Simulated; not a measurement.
# C2H5GaS: a spread of methods and bases, part 2 of 2

Gaussian basis; the settings change from run to run. Earlier steps stand in the parts before.

## (9) r2SCANh/def2-SVP

This run has density fitting with def2-universal-jkfit, D3(BJ) with three-body dispersion.

File in.yaml:

```yaml
crystal:
  periodic: [false, false, false]
  atoms:
    - {symbol: C, position_ang: [0.392734, 0.607160, -1.013766]}
    - {symbol: C, position_ang: [0.067990, -0.541573, -0.098005]}
    - {symbol: S, position_ang: [1.167716, -0.693801, 1.432770]}
    - {symbol: Ga, position_ang: [-0.978128, -0.390816, 1.528834]}
    - {symbol: H, position_ang: [-0.352554, 0.683589, -1.811457]}
    - {symbol: H, position_ang: [0.420824, 1.560590, -0.482216]}
    - {symbol: H, position_ang: [1.373176, 0.466402, -1.482341]}
    - {symbol: H, position_ang: [0.020894, -1.497608, -0.614949]}
    - {symbol: H, position_ang: [-2.112652, -0.193933, 2.541140]}
basis:
  gaussian: {orbitals: def2-SVP, fitting: {mean_field: def2-universal-jkfit}}
hamiltonian: {xc: {name: r2SCANh}, dispersion: d3bjatm}
output: {forces: true}
```

On the command line:

```
> dft run in.yaml --threads 2 --pin off --events-out ev --progress --plain --max-ram 4352MiB
```

The log of the run:

```text
Functional definition: r2SCANh
  name "r2SCANh"
  cite "Bursch, Neugebauer, Ehlert & Grimme, J. Chem. Phys. 156, 134105 (2022) doi:10.1063/5.0086040"
  cite "Furness, Kaplan, Ning, Perdew & Sun, J. Phys. Chem. Lett. 11, 8208 (2020) doi:10.1021/acs.jpclett.0c02405"
  cite "Furness, Kaplan, Ning, Perdew & Sun, J. Phys. Chem. Lett. 11, 9248 (2020) doi:10.1021/acs.jpclett.0c03077"
  parent r2scan
  parameter a = 0.1
  parameter k0 = 0.174
  parameter k1 = 0.065
  parameter a1 = 4.9479
  exchange = (1 - a)*r2scan_x(k0 = k0, k1 = k1, a1 = a1) + a*exact_x
  correlation = r2scan_c
634 factors; integrals over basis functions are off by at most 3.3e-1 eV
mean field evaluation 1: about -65346.5609 eV, gradient 5.6e1 eV
mean field evaluation 2: about -65330.9169 eV, gradient 9.2e1 eV
mean field evaluation 4: about -65354.1010 eV, gradient 5.7e0 eV
mean field evaluation 8: about -65354.1781 eV, gradient 1.3e-1 eV
mean field evaluation 16: about -65354.1781 eV, gradient 1.8e-5 eV
mean field -65354.17813186 eV, -2401.7217476928 hartree, gradient 1.8e-5 eV, S^2 0.000000; 0 other end points of the search recorded, 0 dependent functions left out
the calculation of the forces begins
reference -65354.17814193 eV, -2401.7217480629 hartree; 32, 32 occupied and 71, 71 virtual orbitals, 634 factors
Total energy: -65354.23610207 eV, -2401.7238780589 hartree
Atom 0 at     0.392734     0.607160    -1.013766 Å, force    -0.029578    -0.097315     0.077930 eV/Å
Atom 1 at     0.067990    -0.541573    -0.098005 Å, force    -0.187751     0.192145     0.007398 eV/Å
Atom 2 at     1.167716    -0.693801     1.432770 Å, force     0.213854    -0.022798     0.252548 eV/Å
Atom 3 at    -0.978128    -0.390816     1.528834 Å, force    -0.090108     0.011586     0.051310 eV/Å
Atom 4 at    -0.352554     0.683589    -1.811457 Å, force    -0.151190     0.015299    -0.172227 eV/Å
Atom 5 at     0.420824     1.560590    -0.482216 Å, force     0.006129     0.213646     0.107292 eV/Å
Atom 6 at     1.373176     0.466402    -1.482341 Å, force     0.210561    -0.023676    -0.105657 eV/Å
Atom 7 at     0.020894    -1.497608    -0.614949 Å, force    -0.024663    -0.280059    -0.175013 eV/Å
Atom 8 at    -2.112652    -0.193933     2.541140 Å, force     0.052746    -0.008828    -0.043581 eV/Å
Dipole moment:    -0.486841     0.083238    -0.138846 e Å
```

It took 4.7 s on 2 threads of Arm Neoverse V1, shared host.

Largest force 0.332 eV/Å, dipole 2.46 D.

## (10) wB97X/cc-pVDZ

Set apart from the defaults: charge -1, multiplicity 2.

in.yaml, as its differences from that of step 9:

```diff
@@ -13,4 +13,6 @@
 basis:
-  gaussian: {orbitals: def2-SVP, fitting: {mean_field: def2-universal-jkfit}}
-hamiltonian: {xc: {name: r2SCANh}, dispersion: d3bjatm}
+  gaussian: {orbitals: cc-pVDZ}
+total_charge: -1
+magnetization: {spin_polarized: true, initial_magnetization: 1}
+hamiltonian: {xc: {name: wB97X}}
 output: {forces: true}
```

The command is unchanged.

The log of the run:

```text
Functional definition: wB97X
  name "wB97X"
  cite "Chai & Head-Gordon, J. Chem. Phys. 128, 084106 (2008) doi:10.1063/1.2834918"
  cite "Becke, J. Chem. Phys. 107, 8554 (1997) doi:10.1063/1.475007"
  parameter omega = 0.3/bohr
  parameter cx = 0.157706
  parameter cx1 = 0.726479
  parameter cx2 = 1.04760
  parameter cx3 = -5.70635
  parameter cx4 = 13.2794
  parameter css1 = -4.33879
  parameter css2 = 18.2308
  parameter css3 = -31.7430
  parameter css4 = 17.2901
  parameter cos1 = 2.37031
  parameter cos2 = -11.3995
  parameter cos3 = 6.58405
  parameter cos4 = -3.78132
  # The coefficients of nought are those of the uniform gas.
  exchange = spin_sum(e_x_unif_sr(omega)*poly(b97_u_x, 1 - cx, cx1, cx2, cx3, cx4)) + cx*exact_x_sr(omega)
      + exact_x_lr(omega)
  correlation = spin_sum(e_c_pw_same_spin*poly(b97_u_same, 1, css1, css2, css3, css4))
      + integral(e_c_pw_opposite_spin*poly(b97_u_opposite, 1, cos1, cos2, cos3, cos4))
992 factors; integrals over basis functions are off by at most 1.2e-3 eV
310 factors; integrals over basis functions are off by at most 4.2e-6 eV
mean field evaluation 1: about -65366.3632 eV, gradient 1.2e1 eV
mean field evaluation 2: about -65367.2715 eV, gradient 6.1e0 eV
mean field evaluation 4: about -65367.5531 eV, gradient 1.0e0 eV
mean field evaluation 8: about -65367.7543 eV, gradient 3.2e-1 eV
mean field evaluation 16: about -65367.7715 eV, gradient 1.0e-2 eV
mean field evaluation 32: about -65367.7715 eV, gradient 3.1e-5 eV
mean field -65367.77149655 eV, -2402.2212946314 hartree, gradient 3.1e-5 eV, S^2 0.753344; 2 other end points of the search recorded, 0 dependent functions left out
the calculation of the forces begins
reference -65367.77147306 eV, -2402.2212937681 hartree; 33, 32 occupied and 65, 66 virtual orbitals, 992 factors
Total energy: -65367.77147306 eV, -2402.2212937681 hartree
Atom 0 at     0.392734     0.607160    -1.013766 Å, force     0.189052    -0.192947     0.076509 eV/Å
Atom 1 at     0.067990    -0.541573    -0.098005 Å, force    -0.141583     0.170354     0.461991 eV/Å
Atom 2 at     1.167716    -0.693801     1.432770 Å, force     1.626882    -0.159278    -0.380665 eV/Å
Atom 3 at    -0.978128    -0.390816     1.528834 Å, force    -1.833573     0.115598     0.408648 eV/Å
Atom 4 at    -0.352554     0.683589    -1.811457 Å, force    -0.257771     0.058794    -0.283473 eV/Å
Atom 5 at     0.420824     1.560590    -0.482216 Å, force    -0.049057     0.237975     0.231519 eV/Å
Atom 6 at     1.373176     0.466402    -1.482341 Å, force     0.418497     0.004948    -0.295786 eV/Å
Atom 7 at     0.020894    -1.497608    -0.614949 Å, force     0.103308    -0.301158    -0.213539 eV/Å
Atom 8 at    -2.112652    -0.193933     2.541140 Å, force    -0.055755     0.065715    -0.005203 eV/Å
Dipole moment:    -0.028580     0.139593    -0.469090 e Å
```

Run time: 23 s. Hardware: 2 threads of Arm Neoverse V1, shared host; peak memory 0.46 GiB.

Largest force 1.882 eV/Å, ⟨S²⟩ 0.753.

## (11) The runs in one table

```
               level  charge  multiplicity              geometry  functions  energy (eV)   time
        revPBE/6-31G       0             3               relaxed         70   -65347.823  6.5 s
   rPW86-PBE/pcseg-2       0             1               relaxed        207   -65407.933  2.9 s
   LC-wPBE/def2-SVPD       0             1  shaken, point charge        145   -65345.035  5.5 s
 B3LYP5/x2c-TZVPPall       0             1               relaxed        222   -65912.923    6 s
PBE-QIDH/aug-cc-pVTZ       0             1                shaken        316   -65345.070   77 s
     LC-wPBE/pcseg-2       0             1               relaxed        207   -65359.731   32 s
LC-wPBE/x2c-TZVPPall       0             1                shaken        222   -65906.949  5.5 s
    r2SCANh/def2-SVP       0             1               relaxed        103   -65354.236  4.7 s
       wB97X/cc-pVDZ      -1             2               relaxed         98   -65367.771   23 s
```

## (12) What came out

What follows sums up all 2 parts.

| quantity | value |
| --- | --- |
| runs | 9 |
| quickest | rPW86-PBE/pcseg-2, 2.9 s |
| slowest | PBE-QIDH/aug-cc-pVTZ, 77 s |
| spread of total energies, same state and geometry | 558.7 eV |
| dipole, same state and geometry | 2.46 to 2.90 D |

In words: Run time spans a factor of 26, from rPW86-PBE/pcseg-2 to PBE-QIDH/aug-cc-pVTZ. The jobs differ in tasks and options as well as level. The totals spread over 559 eV; they can't be compared across methods or bases. Some of these runs are scalar-relativistic and others not, which shifts the totals of all-electron atoms past neon by eV; core potentials, where a basis has them, take the core out of the total altogether. At the PBE0-D4/def2-TZVP geometry and in the same state, runs without warnings or point charges leave forces up to 0.58 eV/Å (LC-wPBE/pcseg-2), against 2.6 eV/Å where the atoms were moved.
